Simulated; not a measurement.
# Ga²⁺ in [Ar] 3d10 4s1: an all-electron calculation

Wanted: eigenvalues, radial structure and energy terms of the gallium ion Ga2+.

The numbers are computed with a radial shooting solver on a logarithmic mesh, Libxc functionals (scalar-relativistic Kohn-Sham, PBE, spin-polarised, spherical densities, finite nucleus; open shells are filled with parallel spins first), except any that are marked as measured or tabulated.

## Step 1: What is computed

```
element            : gallium (Z = 31)
charge             : +2
electrons          : 29
configuration      : [Ar] 3d10 4s1
nuclear rms radius : 3.9973 fm
```

The outer shells:

Ga²⁺
```
[Ar] core
3d [↑↓][↑↓][↑↓][↑↓][↑↓]
4s [↑ ]
```

## Step 2: The calculation

Settings of this run:

```text
Z 31
configuration [Ar] 3d10 4s1 4p0 5s0
relativity scalar-relativistic
functional pbe,pbe
spin polarised
nucleus finite rms 3.9973 fm
c 137.035999084
```

Command:

```console
$ python run_ks.py task.json out
```

This one command runs every case of the session in turn.

What does the calculation give?

**Answer**, as computed:

| quantity | value |
| --- | --- |
| total energy | -1942.95414 hartree |
| exchange-correlation share of it | 3.86 % |
| −T/E | 1.0170 |
| highest occupied level | 4s up, -26.694 eV |
| most extended occupied level | 4s up, <r> = 2.07 bohr |
| radius at density 0.001 e/bohr³ | 3.29 bohr |
| maxima of the radial density | 3 |
| ionisation energy, NIST | 30.726 (exp.) eV |

What this shows: 4 principal shells are occupied and 3 maxima appear in the radial density; where shells overlap, one shows as a shoulder or not at all. Relativity lifts −T/E to 1.017. The top level binds by 26.694 eV, 87 % of the NIST ionisation energy of 30.726 eV; the potential of a semilocal functional falls off too fast, so its top eigenvalue is too shallow. 

**Sources of the measured values.**

From NIST: ionisation energy of Ga²⁺ 30.7258 eV.

The run behind this took 0.25 s (wall time) on one thread (processor not recorded).
